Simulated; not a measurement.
# V3O5: a trial structure relaxed, part 3 of 3

Where does V3O5 go from the start given, structure listed in a database for this formula (P-1, No. 2)?

DFT r2SCAN, scalar-relativistic, plane waves, PAW. The steps go on from the part before.

### Step 4. Relaxing cell and atoms

File input.yaml:

```yaml
crystal:
  lattice:
    - [5.0147736386, -2.4844601341, 0.0]
    - [5.0147736386, 2.4844601341, 0.0]
    - [-2.6520665881, 0.0, 6.4864341838]
  atoms:
    - { symbol: V, position: [0.3658743772, 0.37535219, 0.2799309204], spin: 1.42 }
    - { symbol: V, position: [0.37535219, 0.3658743772, 0.7799309204], spin: 1.42 }
    - { symbol: V, position: [0.6341256228, 0.62464781, 0.7200690796], spin: 1.42 }
    - { symbol: V, position: [0.62464781, 0.6341256228, 0.2200690796], spin: 1.42 }
    - { symbol: V, position: [0.0, 0.0, 0.0], spin: 1.42 }
    - { symbol: V, position: [0.0, 0.0, 0.5], spin: 1.42 }
    - { symbol: O, position: [0.1944482051, 0.8055517949, 0.75] }
    - { symbol: O, position: [0.8055517949, 0.1944482051, 0.25] }
    - { symbol: O, position: [0.6578386562, 0.9554416276, 0.8375672369] }
    - { symbol: O, position: [0.9554416276, 0.6578386562, 0.3375672369] }
    - { symbol: O, position: [0.3421613438, 0.0445583724, 0.1624327631] }
    - { symbol: O, position: [0.0445583724, 0.3421613438, 0.6624327631] }
    - { symbol: O, position: [0.5770655676, 0.2605366659, 0.5555686702] }
    - { symbol: O, position: [0.2605366659, 0.5770655676, 0.0555686702] }
    - { symbol: O, position: [0.4229344324, 0.7394633341, 0.4444313298] }
    - { symbol: O, position: [0.7394633341, 0.4229344324, 0.9444313298] }
basis:
  ecutwfc: 500
kpoints:
  mp_grid: { grid: [8, 8, 6] }
hamiltonian:
  xc: r2scan
scf:
  occupations: { method: gaussian, width: 0.1 }
output:
  forces: true
  stress: true
  eigenvalues: true
  populations: true
magnetization:
  spin_polarized: true
relax:
  adjacent_minimum: "off"
  f_tol: 0.01
  max_steps: 80
  cell: { stress_tol: 0.05 }
```

Command:

```
dft run input.yaml --threads 4 --pin off --max-ram 10240MiB --backend cpu --events-out ev --progress --plain --runs-dir out
```

Log:

```text
Warning: RAYON_NUM_THREADS=4 ignored (pool sized by the plan → 4); use --threads N
Engine: dft, x86_64-unknown-linux-gnu
Pseudopotentials: kind: paw
Pseudopotential: V, paw, valence charge 13, recommended cutoff 500 eV (meta_gga), V.paw
Pseudopotential: O, paw, valence charge 6, recommended cutoff 500 eV (meta_gga), O.paw
Functional definition: r2SCAN
  parameter k0 = 0.174
  parameter k1 = 0.065
  parameter a1 = 4.9479
  exchange = r2scan_x(k0 = k0, k1 = k1, a1 = a1)
  correlation = r2scan_c
Crystal: 16 atoms, lattice volume = 161.629 Å³
Basis set: ecut = 500 eV, 4095 PW (Γ), exchange–correlation on 180×180×216 points (64 copies of the dense FFT grid, shifted against one another)
Bands: 90, of which v1, the nominal top of the filled ones, is band 69 counted from 1 (68 counted from 0)
Symmetry: 4 space group operations
Space group: C2/c (ITA 15), of the structure as read, at distance tolerance 5.4e-5 Å
Magnetic group: BNS 15.85 (UNI 92), of the structure as read, at distance tolerance 5.4e-5 Å
k-points: 114 of 384
Non-local potential: V, projectors of the file, l = 0: 3, l = 1: 2, l = 2: 3, l = 3: 1
Non-local potential: O, projectors of the file, l = 0: 2, l = 1: 2, l = 2: 1
PAW form: soft (Blöchl's): semilocal exchange-correlation on the pseudo side does not see the compensation charge
PAW frozen core: V, regenerated for the run's functional (the file was generated under x = pbe(κ = 0.804, μ = 0.2195149727645171), c = pbe(β = 0.06672455060314922))
PAW frozen core: O, regenerated for the run's functional (the file was generated under x = pbe(κ = 0.804, μ = 0.2195149727645171), c = pbe(β = 0.06672455060314922))
PAW one-centre angular grid: V, 590 points (default); XC on 160 Gauss nodes
PAW one-centre angular grid: O, 302 points (default); XC on 160 Gauss nodes
Initial density: superposition of atomic densities (chi_scale 0.1, normalization cell, long waves kept (reshape's long-wave potential 0.02 eV rms))
Starting moments: Σ|m| = 8.52 μB on 6 of 16 sites
Initial wavefunctions: pseudopotential atomic-orbital guess
Functional: x = r2scan, c = r2scan; τ floored in thin density (d = 2e-4 eV/Å³)
SCF iter   1: F=—  HF=-23202.039163 eV  |F-HF|=—  |Δ(HF+E_count)|=         —  Δρ=4.37e-2 (↑4.37e-2 ↓3.01e-2)  dr2=4.59e0  dr2_τ=3.08e-1  dr2_m=9.48e-1  M=9.371 μB ∫|m|=9.899 μB  β_m=1.00  ethr=3.10e-3  ⟨swp⟩=5.6  Hψ=69279  notcnv=0
Mixer restart at iter 1: flushing history
preconditioner: auto → Kerker (q_TF=auto, 2.657 Å⁻¹)  [metal: Δε(μ)=0.000 eV  Ē_g=10.719 eV  σ=0.100 eV  W_gap=0.00  n_scr=48 (ndim 8)  ℏωp=27.7 eV  f_vac=0.000  D(μ)=12.90/eV (n_scr^D=150)]
spin=Collinear: Kerker preconditioning applied to the charge; magnetization (m = ρ↑ − ρ↓) channel mixes plain (no charge-response kernel on spin).
SCF iter   2: F=—  HF=-23203.412275 eV  |F-HF|=—  |Δ(HF+E_count)|=    1.37e0  Δρ=2.85e-2 (↑2.85e-2 ↓2.04e-2)  dr2=3.22e0  dr2_τ=4.66e-2  dr2_m=1.08e-1  M=9.999 μB ∫|m|=10.559 μB  β_m=1.00  ethr=3.10e-3  ⟨swp⟩=3.0  Hψ=41696  notcnv=0  defer=2229  κ⁻¹=1.0e0(r=1)
SCF iter   3: F=—  HF=-23204.286098 eV  |F-HF|=—  |Δ(HF+E_count)|=   8.74e-1  Δρ=1.78e-2 (↑1.50e-2 ↓1.78e-2)  dr2=1.77e0  dr2_τ=2.00e-2  dr2_m=2.07e-2  M=10.000 μB ∫|m|=10.795 μB  β_m=1.00  ethr=2.33e-3  ⟨swp⟩=2.0  Hψ=22919  notcnv=0  defer=2229  κ⁻¹=1.6e-1(r=2)
SCF iter   4: F=—  HF=-23205.041589 eV  |F-HF|=—  |Δ(HF+E_count)|=   7.55e-1  Δρ=8.87e-3 (↑8.87e-3 ↓7.35e-3)  dr2=6.36e-1  dr2_τ=3.73e-3  dr2_m=1.05e-2  M=10.000 μB ∫|m|=11.076 μB  β_m=1.00  ethr=1.28e-3  ⟨swp⟩=2.0  Hψ=33634  notcnv=0  defer=2229  κ⁻¹=9.2e-2(r=3)
SCF iter   5: F=—  HF=-23204.819143 eV  |F-HF|=—  |Δ(HF+E_count)|=   2.22e-1  Δρ=5.49e-3 (↑5.49e-3 ↓5.09e-3)  dr2=1.91e-1  dr2_τ=3.90e-3  dr2_m=1.58e-3  M=10.000 μB ∫|m|=11.308 μB  β_m=1.00  ethr=4.61e-4  ⟨swp⟩=3.1  Hψ=41682  notcnv=0  defer=2436  κ⁻¹=3.1e-2(r=4)
SCF iter   6: F=—  HF=-23204.709552 eV  |F-HF|=—  |Δ(HF+E_count)|=         —  Δρ=6.48e-3 (↑6.48e-3 ↓4.48e-3)  dr2=1.59e-1  dr2_τ=3.24e-3  dr2_m=3.56e-3  M=10.000 μB ∫|m|=11.180 μB  β_m=1.00  ethr=1.39e-4  ⟨swp⟩=2.0  Hψ=22802  notcnv=0  defer=2431
Mixer restart at iter 6: flushing history
SCF iter   7: F=—  HF=-23204.834505 eV  |F-HF|=—  |Δ(HF+E_count)|=   1.25e-1  Δρ=3.34e-3 (↑3.34e-3 ↓3.30e-3)  dr2=7.34e-2  dr2_τ=1.02e-3  dr2_m=1.81e-4  M=10.000 μB ∫|m|=11.147 μB  β_m=1.00  ethr=1.15e-4  ⟨swp⟩=2.0  Hψ=27866  notcnv=0  defer=2431  κ⁻¹=1.0e0(r=1)
SCF iter   8: F=—  HF=-23204.959375 eV  |F-HF|=—  |Δ(HF+E_count)|=   1.25e-1  Δρ=1.66e-3 (↑1.66e-3 ↓1.53e-3)  dr2=2.79e-2  dr2_τ=2.17e-4  dr2_m=1.64e-4  M=10.000 μB ∫|m|=11.136 μB  β_m=1.00  ethr=5.32e-5  ⟨swp⟩=2.0  Hψ=29536  notcnv=0  defer=2431  κ⁻¹=3.5e-2(r=2)
SCF iter   9: F=—  HF=-23204.990794 eV  |F-HF|=—  |Δ(HF+E_count)|=   3.14e-2  Δρ=1.15e-3 (↑1.15e-3 ↓1.11e-3)  dr2=1.81e-2  dr2_τ=8.61e-5  dr2_m=1.60e-5  M=10.000 μB ∫|m|=11.153 μB  β_m=1.00  ethr=2.02e-5  ⟨swp⟩=1.0  Hψ=20926  notcnv=0  defer=2431  κ⁻¹=1.1e-2(r=3)
SCF iter  10: F=—  HF=-23204.987755 eV  |F-HF|=—  |Δ(HF+E_count)|=   3.04e-3  Δρ=8.31e-4 (↑8.31e-4 ↓7.31e-4)  dr2=3.59e-3  dr2_τ=3.87e-5  dr2_m=1.31e-4  M=10.000 μB ∫|m|=11.173 μB  β_m=1.00  ethr=1.31e-5  ⟨swp⟩=2.0  Hψ=33256  notcnv=0  defer=2435  κ⁻¹=1.9e-3(r=4)
SCF iter  11: F=—  HF=-23204.991246 eV  |F-HF|=—  |Δ(HF+E_count)|=   3.49e-3  Δρ=4.74e-4 (↑4.73e-4 ↓4.74e-4)  dr2=1.04e-3  dr2_τ=1.62e-5  dr2_m=5.47e-6  M=10.000 μB ∫|m|=11.156 μB  β_m=1.00  ethr=2.60e-6  ⟨swp⟩=2.7  Hψ=36478  notcnv=0  defer=2434  κ⁻¹=6.4e-4(r=5)
SCF iter  12: F=—  HF=-23204.996393 eV  |F-HF|=—  |Δ(HF+E_count)|=   5.15e-3  Δρ=2.42e-4 (↑2.42e-4 ↓2.23e-4)  dr2=1.82e-4  dr2_τ=4.26e-6  dr2_m=4.43e-6  M=10.000 μB ∫|m|=11.152 μB  β_m=1.00  ethr=7.51e-7  ⟨swp⟩=2.0  Hψ=33067  notcnv=0  defer=2431  κ⁻¹=2.8e-4(r=6)
SCF iter  13: F=—  HF=-23204.997456 eV  |F-HF|=—  |Δ(HF+E_count)|=   1.06e-3  Δρ=1.80e-4 (↑1.80e-4 ↓1.40e-4)  dr2=7.37e-5  dr2_τ=1.66e-6  dr2_m=2.29e-6  M=10.000 μB ∫|m|=11.150 μB  β_m=1.00  ethr=1.32e-7  ⟨swp⟩=2.0  Hψ=35395  notcnv=0  defer=2431  κ⁻¹=1.5e-4(r=7)
SCF iter  14: F=—  HF=-23204.997639 eV  |F-HF|=—  |Δ(HF+E_count)|=   1.82e-4  Δρ=1.24e-4 (↑1.24e-4 ↓9.85e-5)  dr2=3.11e-5  dr2_τ=7.85e-7  dr2_m=1.07e-6  M=10.000 μB ∫|m|=11.149 μB  β_m=1.00  ethr=5.34e-8  ⟨swp⟩=2.0  Hψ=27905  notcnv=0  defer=2431  κ⁻¹=7.2e-5(r=8)
SCF iter  15: F=—  HF=-23204.997726 eV  |F-HF|=—  |Δ(HF+E_count)|=   8.69e-5  Δρ=7.33e-5 (↑7.33e-5 ↓4.79e-5)  dr2=1.15e-5  dr2_τ=2.33e-7  dr2_m=5.83e-7  M=10.000 μB ∫|m|=11.147 μB  β_m=1.00  ethr=2.26e-8  ⟨swp⟩=2.0  Hψ=35474  notcnv=0  defer=2431  κ⁻¹=9.5e-6(r=8)
SCF iter  16: F=—  HF=-23204.997749 eV  |F-HF|=—  |Δ(HF+E_count)|=   2.33e-5  Δρ=5.67e-5 (↑5.67e-5 ↓3.62e-5)  dr2=7.78e-6  dr2_τ=1.03e-7  dr2_m=3.58e-7  M=10.000 μB ∫|m|=11.148 μB  β_m=1.00  ethr=8.30e-9  ⟨swp⟩=2.2  Hψ=28136  notcnv=0  defer=2431  κ⁻¹=1.1e-5(r=8)
SCF iter  17: F=—  HF=-23204.997750 eV  |F-HF|=—  |Δ(HF+E_count)|=   1.13e-6  Δρ=3.23e-5 (↑3.23e-5 ↓2.09e-5)  dr2=1.59e-6  dr2_τ=3.54e-8  dr2_m=1.86e-7  M=10.000 μB ∫|m|=11.148 μB  β_m=1.00  ethr=5.64e-9  ⟨swp⟩=2.0  Hψ=35411  notcnv=0  defer=2431  κ⁻¹=5.7e-6(r=8)
SCF iter  18: F=—  HF=-23204.997751 eV  |F-HF|=—  |Δ(HF+E_count)|=   1.15e-6  Δρ=2.51e-5 (↑2.51e-5 ↓1.55e-5)  dr2=1.18e-6  dr2_τ=2.41e-8  dr2_m=6.13e-8  M=10.000 μB ∫|m|=11.148 μB  β_m=1.00  ethr=1.16e-9  ⟨swp⟩=2.0  Hψ=33980  notcnv=0  defer=2431  κ⁻¹=1.9e-5(r=8)
SCF iter  19: F=—  HF=-23204.997756 eV  |F-HF|=—  |Δ(HF+E_count)|=   5.06e-6  Δρ=1.62e-5 (↑1.62e-5 ↓1.29e-5)  dr2=5.24e-7  dr2_τ=1.19e-8  dr2_m=9.91e-9  M=10.000 μB ∫|m|=11.148 μB  β_m=1.00  ethr=8.55e-10  ⟨swp⟩=2.0  Hψ=35076  notcnv=0  defer=2431  κ⁻¹=3.8e-5(r=8)
SCF iter  20: F=—  HF=-23204.997758 eV  |F-HF|=—  |Δ(HF+E_count)|=   2.25e-6  Δρ=9.47e-6 (↑9.47e-6 ↓7.34e-6)  dr2=2.39e-7  dr2_τ=4.52e-9  dr2_m=5.59e-9  M=10.000 μB ∫|m|=11.148 μB  β_m=1.00  ethr=3.80e-10  ⟨swp⟩=2.0  Hψ=35468  notcnv=0  defer=2431  κ⁻¹=2.0e-4(r=8)
SCF iter  21: F=—  HF=-23204.997759 eV  |F-HF|=—  |Δ(HF+E_count)|=   1.51e-7  Δρ=5.29e-6 (↑5.29e-6 ↓4.11e-6)  dr2=8.13e-8  dr2_τ=1.23e-9  dr2_m=2.66e-9  M=10.000 μB ∫|m|=11.148 μB  β_m=1.00  ethr=1.73e-10  ⟨swp⟩=2.0  Hψ=34040  notcnv=0  defer=2431  κ⁻¹=8.1e-5(r=8)
SCF iter  22: F=—  HF=-23204.997759 eV  |F-HF|=—  |Δ(HF+E_count)|=   4.78e-8  Δρ=2.69e-6 (↑2.69e-6 ↓2.07e-6)  dr2=2.65e-8  dr2_τ=3.59e-10  dr2_m=7.51e-10  M=10.000 μB ∫|m|=11.149 μB  β_m=1.00  ethr=5.89e-11  ⟨swp⟩=2.0  Hψ=35534  notcnv=0  defer=2431  κ⁻¹=4.0e-5(r=8)
SCF iter  23: F=-23204.997759 eV  HF=-23204.997759 eV  |F-HF|=1.20e-8  |Δ(HF+E_count)|=   1.06e-7  Δρ=2.59e-6 (↑2.59e-6 ↓1.64e-6)  dr2=2.47e-8  dr2_τ=3.60e-10  dr2_m=9.38e-10  M=10.000 μB ∫|m|=11.148 μB  ethr=1.92e-11  ⟨swp⟩=7.4  Hψ=79237  notcnv=0
SCF 1 converged in 23 iterations: F = -23204.997759 eV  dr2 = 2.47e-8
relax step   1: F+E_penalty+E_count = -23204.99775870 eV  Δ(F+E_penalty+E_count) = +0.000e0 eV  max|allowed force component| = 2.614e-2 eV/Å  Δτ_max = 0.0000 Å  P = +0.018 GPa  Ω = 161.629 Å³  (23 SCF iters, dr2 threshold 1.00e-7 eV, accepted)
[... 20 lines left out ...]
relax step   2: F+E_penalty+E_count = -23204.99808852 eV  Δ(F+E_penalty+E_count) = -3.298e-4 eV  max|allowed force component| = 1.339e-2 eV/Å  Δτ_max = 0.0019 Å  P = +0.013 GPa  Ω = 161.654 Å³  energy of the carried Pulay correction = -2.022e-5 eV  (11 SCF iters, dr2 threshold 4.27e-8 eV, accepted)
[... 17 lines left out ...]
relax step   3: F+E_penalty+E_count = -23204.99814855 eV  Δ(F+E_penalty+E_count) = -6.003e-5 eV  max|allowed force component| = 7.067e-3 eV/Å  Δτ_max = 0.0011 Å  P = -0.005 GPa  Ω = 161.677 Å³  energy of the carried Pulay correction = -3.877e-5 eV  (12 SCF iters, dr2 threshold 1.12e-8 eV, accepted)
[... 16 lines left out ...]
relax step   4: F+E_penalty+E_count = -23204.99819681 eV  Δ(F+E_penalty+E_count) = -4.826e-5 eV  max|allowed force component| = 7.057e-3 eV/Å  Δτ_max = 0.0000 Å  P = -0.005 GPa  Ω = 161.677 Å³  stress off target by 2.16e-2 GPa  SCF on the basis re-selected at this cell (its energy is not comparable with the rows above)  (11 SCF iters)
basis re-selected at this cell: Δ(F+E_penalty+E_count) = -4.826e-5 eV, ΔP = -0.000 GPa vs the last step (what re-selecting the basis moved, of the pressure what is left beyond the Pulay correction that the steps carried, after the strain that the cell walked since its last selection, with what the two solves' SCF thresholds leave and, on support functions, any second-order correction that the steps lacked; it is no measure of the basis error at this ecutwfc). This SCF's stress stands 2.16e-2 GPa from its target on what of the cell is left free (relax.cell.stress_tol is 5.00e-2 GPa) and its largest allowed force component is 7.06e-3 eV/Å (relax.f_tol is 1.00e-2 eV/Å): within both
SCF converged after 11 iterations
Stability not checked: this state was not tested for a lower state beside it, because the mixer in use, unlike msr1, does not test its closes by its own steps (another_mixer; see scf.mixing.algorithm and scf.lower_state_search)
Magnetization: 10.0000 μB (74.0000 up, 64.0000 down)
Absolute magnetization: 11.1505 μB (∫|ρ↑−ρ↓|, with the PAW one-centre terms)
Spin contamination: 0.1474 ħ² per cell (⟨S²⟩ above its minimum at these occupations)
Per-site moments (μB) at R_I (Å): [(1.231302463757021, 0.7506428102420308), (1.2313024637570207, 0.7506428102420303), (1.23130246375702, 0.7506428102420303), (1.2313024637570211, 0.7506428102420303), (1.4249529450407425, 0.8180576359379914), (1.4249529450407423, 0.8180576359379916), (-0.02375557191993232, 0.8252628667157429), (-0.02375557191993185, 0.8252628667157428), (-0.07571444414483403, 0.7506428102420303), (-0.07571444414483448, 0.7506428102420303), (-0.07571444414483429, 0.7506428102420308), (-0.07571444414483434, 0.7506428102420303), (-0.034522068508656106, 0.8106935948192241), (-0.03452206850865585, 0.810693594819224), (-0.03452206850865618, 0.8106935948192239), (-0.034522068508656016, 0.8106935948192234)]
Free energy (F): -23204.998197 eV
Harris-Foulkes:  -23204.998197 eV  (|F-HF|=4.00e-11)
Internal energy: -23204.962290 eV  (E = F + TS)
E sigma→0 (E₀):  -23204.980243 eV
Entropy (-TS):   -0.035907 eV (-2.244 meV/atom)
Fermi energy:    11.798923 eV
--- Per-component energies (eV) ---
  E_band       = -1359.800430
  E_kinetic    = 3777.313111
  E_local      = -10130.480424  (includes V_loc(G=0)·N_el)
  E_nonlocal   = 198.502646
  E_hartree    = 4202.030159
  E_xc         = -1493.962281
  E_vxc        = -2160.096432  (∫ρ·V_xc dr)
  E_paw        = -8326.370792  (= ΣΔE_a)
  E_vpaw       = -1589.536150  (= ΣTr[D̂ρ^β])
  E_aug_tail   = 0.011458  (compensation charges beyond the density's cutoff)
  E_vtau       = 140.425110  (kinetic-family band-sum trace: ∫τ·v_τ [+ j·A + Jᵃ·Aᵃ] dr)
  E_ewald      = -11430.092073
  E_core_change = -1.914095  (= ΣΔE_core)
  E_smearing   = -0.035907  (= −TS)
  E_closure    = 0.000000  (closes the sum)
  Σ components = -23204.998197   (vs F -23204.998197, Δ=0.00e0)
--- Forces (eV/Å), atoms counted from 1 ---
  atom   1  V     -0.00168616    -0.00100083    -0.00705746
  atom   2  V     -0.00168616     0.00100083    -0.00705746
  atom   3  V      0.00168616     0.00100083     0.00705746
  atom   4  V      0.00168616    -0.00100083     0.00705746
  atom   5  V      0.00000000     0.00000000     0.00000000
  atom   6  V      0.00000000     0.00000000     0.00000000
  atom   7  O     -0.00000000     0.00240031     0.00000000
  atom   8  O      0.00000000    -0.00240031    -0.00000000
  atom   9  O     -0.00527933    -0.00118197    -0.00328367
  atom  10  O     -0.00527933     0.00118197    -0.00328367
  atom  11  O      0.00527933     0.00118197     0.00328367
  atom  12  O      0.00527933    -0.00118197     0.00328367
  atom  13  O     -0.00074981    -0.00332449     0.00145575
  atom  14  O     -0.00074981     0.00332449     0.00145575
  atom  15  O      0.00074981     0.00332449    -0.00145575
  atom  16  O      0.00074981    -0.00332449    -0.00145575
  max |Σ_I F_I| component: 1.73e-18 eV/Å
--- Stress (GPa, compression-positive) ---
       -0.001946       0.000000       0.005592
        0.000000      -0.021620      -0.000000
        0.005598      -0.000000       0.007338
  P = ⅓ Tr σ = -0.0054 GPa (-0.054 kbar)
--- Band table (eV; the first three rows and the last of 228) ---
  k-point 0 ↑: bands = ["-56.6904", "-56.6822", "-56.6633", "-56.6605", "-56.5529", "-56.5512", "-29.6320", "-29.6222", "-29.5231", "-29.5075", "-29.4752", "-29.4345", "-29.4222", "-29.4012", "-29.3893", "-29.3749", "-29.3494", "-29.3406", "-29.3349", "-29.3289", "-29.2818", "-29.2505", "-29.2129", "-29.2016", "-9.8445", "-8.6632", "-8.6150", "-8.4417", "-8.4231", "-8.3451", "-8.2061", "-8.1199", "-8.0296", "-7.9734", "3.9333", "4.2268", "4.5922", "4.6278", "4.7745", "5.0025", "5.0954", "5.1078", "5.1869", "5.2502", "5.3868", "5.4334", "5.9645", "5.9706", "6.0627", "6.1842", "6.4253", "6.8637", "6.9414", "7.1948", "7.1996", "7.2675", "7.3351", "7.3509", "7.5831", "8.2935", "8.5293", "8.7172", "8.7298", "8.7422", "10.7294", "10.7536", "10.9340", "11.0076", "11.2389", "11.2514", "11.4741", "11.5801", "11.6662", "11.7094", "11.9138", "11.9902", "12.1024", "12.2458", "12.3516", "12.6982", "13.0115", "13.2554", "14.1186", "14.4736", "14.5495", "14.7809", "14.8505", "14.9105", "15.0532", "15.2849"]
[... 3 lines left out ...]
--- Relaxed structure (3 steps of the walk, 3 accepted, 1 SCFs on fresh bases) ---
  F+E_penalty+E_count = -23204.99819681 eV   max|allowed force component| = 7.057e-3 eV/Å   (the final SCF, on the basis selected at the relaxed cell)
  cell:  # Å, volume = 161.6772 Å³
    - [5.015041399502675, -2.4864439042530573, 0.00245995720486983]
    - [5.015041399502675, 2.4864439042530573, 0.00245995720486983]
    - [-2.649026325097216, 0.0, 6.481544399881049]
  atoms:
    - { symbol: V, position: [0.36565468107805343, 0.375234866340177, 0.27974947891839436] }
    - { symbol: V, position: [0.3752348663401769, 0.3656546810780533, 0.7797494789183942] }
    - { symbol: V, position: [0.6343453189219463, 0.6247651336598228, 0.7202505210816057] }
    - { symbol: V, position: [0.6247651336598228, 0.6343453189219463, 0.2202505210816056] }
    - { symbol: V, position: [1.9428588140678005e-21, 1.9428588140678005e-21, -2.872876577725125e-21] }
    - { symbol: V, position: [0.0, 0.0, 0.49999999999999994] }
    - { symbol: O, position: [0.1947895068309271, 0.8052104931690727, 0.7499999999999999] }
    - { symbol: O, position: [0.8052104931690727, 0.19478950683092716, 0.24999999999999994] }
    - { symbol: O, position: [0.6577843673898199, 0.9555426308277566, 0.8375061018666091] }
    - { symbol: O, position: [0.9555426308277567, 0.6577843673898199, 0.3375061018666094] }
    - { symbol: O, position: [0.34221563261017984, 0.04445736917224306, 0.16249389813339063] }
    - { symbol: O, position: [0.04445736917224305, 0.34221563261017984, 0.6624938981333905] }
    - { symbol: O, position: [0.5776391746002282, 0.26050970972761645, 0.5556836983209458] }
    - { symbol: O, position: [0.2605097097276165, 0.5776391746002282, 0.05568369832094591] }
    - { symbol: O, position: [0.4223608253997717, 0.7394902902723833, 0.44431630167905406] }
    - { symbol: O, position: [0.7394902902723832, 0.4223608253997716, 0.9443163016790539] }
--- Löwdin populations: 16 sites ---
  site symbol       q [e]    m [muB]
     0      V     11.6566     1.7194
     1      V     11.6566     1.7194
     2      V     11.6566     1.7194
     3      V     11.6566     1.7194
     4      V     11.6689     1.8611
     5      V     11.6689     1.8611
     6      O      6.8058    -0.0344
     7      O      6.8058    -0.0344
     8      O      6.7073    -0.1017
     9      O      6.7073    -0.1017
    10      O      6.7073    -0.1017
    11      O      6.7073    -0.1017
    12      O      6.7770    -0.0481
    13      O      6.7770    -0.0481
    14      O      6.7770    -0.0481
    15      O      6.7770    -0.0481
  spilling = 0.003530 (of n_electrons = 138.000000)
```

Run time: 17 min. Hardware: 4 threads of AMD EPYC 7R43 (Zen 3), shared host; peak memory 3.3 GiB.

Step by step:

```
step  E - E(step 1) (eV/cell)  largest force component (eV/Å)  pressure (GPa)  volume (Å³)
   1                   0.0000                          0.0261            0.02       161.63
   2                  -0.0003                          0.0134            0.01       161.65
   3                  -0.0004                          0.0071           -0.01       161.68
   4                  -0.0004                          0.0071           -0.01       161.68
```

Step 1 is the start. Step 4 repeats the geometry before it on a plane-wave basis chosen anew for that cell, so its energy need not be comparable with the rows above.

Lengths and angles in the start's conventional setting:

|  | before | after | change |
| --- | --- | --- | --- |
| a (Å) | 10.030 | 10.030 | 0.0 % |
| b (Å) | 4.969 | 4.973 | +0.1 % |
| c (Å) | 7.008 | 7.002 | -0.1 % |
| β (°) | 112.24 | 112.20 | 0.0 % |
| volume (Å³/atom) | 10.10 | 10.10 | 0.0 % |
| shortest distance (Å) | 1.820 | 1.820 | 0.0 % |
| space group (0.01 Å) | C2/c | C2/c | same |

The run keeps the 4 symmetry operations of the start, so it could not have lowered the symmetry.

By site:

| atom | moment in the atom's sphere (μB) | Löwdin electrons |
| --- | --- | --- |
| V1 | 1.23 | 11.66 |
| V2 | 1.23 | 11.66 |
| V3 | 1.23 | 11.66 |
| V4 | 1.23 | 11.66 |
| V5 | 1.42 | 11.67 |
| V6 | 1.42 | 11.67 |
| O7 | -0.02 | 6.81 |
| O8 | -0.02 | 6.81 |
| O9 | -0.08 | 6.71 |
| O10 | -0.08 | 6.71 |
| O11 | -0.08 | 6.71 |
| O12 | -0.08 | 6.71 |
| O13 | -0.03 | 6.78 |
| O14 | -0.03 | 6.78 |
| O15 | -0.03 | 6.78 |
| O16 | -0.03 | 6.78 |

The Löwdin counts miss 0.49 of the 138 electrons, which the atomic orbitals do not span, so they are no charges.

### Step 5. Results

This closing draws on all 3 parts. Changes of volume or cell count from the first structure of part 1.

Formation energies count from the elements, computed with the same settings in runs not shown here.

```
                          quantity                                                                        value
               cell (conventional)  a = 10.030 Å, b = 4.973 Å, c = 7.002 Å, α = 90.00°, β = 112.20°, γ = 90.00°
                       space group                                                                C2/c (No. 15)
                            volume                                                                10.10 Å³/atom
                   gap on the mesh                                                                 none (metal)
formation energy from the elements                                                               -2.672 eV/atom
                    largest moment                                                                      1.42 μB
```

The structure ended in another space group than at the start: P-1 to C2/c. With -2.67 eV/atom it lies under the elements, which doesn't yet make it stable against other compounds of them. Other magnetic orders or occupations could lie lower; they were not searched in full.
